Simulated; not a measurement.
## CsNiN: the effect of target pressure

CsNiN:

```
Cs Ni N
1.0
     5.53697    0.00000    0.00000
    -2.76848    4.79515    0.00000
     0.00000    0.00000    3.44666
Cs Ni N
1 1 1
Direct
  0.66667 0.33333 0.50000
  0.33333 0.66667 0.00000
  0.33333 0.66667 0.50000
```

The cell comes from a database or a generator and needn't be the stable form of this composition.

Alike in all runs:

```yaml
Program: an electronic-structure code
Task: relaxation of cell and atoms
Functional: PBE
Potentials_or_basis: built-in PAW
Cutoff: "420 eV (not typed: the program's choice for these potentials)"
k_mesh: 6 × 6 × 8
Occupations: fermi-dirac, width 0.05 eV
Spin: collinear spin, ferromagnetic start
Starting_moments: "[0.0, 1.0, 0.0] μB"
```

Each run relaxes the cell or the atoms first.

One run gave: relaxed volume 20.53 Å³/atom. Which target pressure did it use?
A. 2 GPa
B. 5 GPa
C. 20 GPa
D. 10 GPa
E. 0 GPa

C.

| target pressure | relaxed volume (Å³/atom) |
| --- | --- |
| 0 GPa | 30.59 |
| 2 GPa | 28.16 |
| 5 GPa | 25.78 |
| 10 GPa | 23.36 |
| 20 GPa | 20.53 |
| 30 GPa | 18.76 |

Caveats: the plane-wave basis is chosen anew once the cell has moved, so the energies of steps on either side of that aren't comparable; the volume moved by over 15 % (some runs); the starting moments weren't kept (some runs); a cell with one magnetic atom can't hold antiferromagnetic order, which such compounds often take (some runs).

Timing: 6 timed runs behind this (PBE cell relaxation; inputs of 3 atoms) took 31 s to 2.1 min of wall time each (median 98 s), on 2 threads of Arm Neoverse V2. Launch command: `dft run input.yaml --threads 2 --pin off --max-ram 5632MiB --backend cpu --events-out ev --progress --plain --runs-dir out`. The hosts were shared, and the program was a development build.
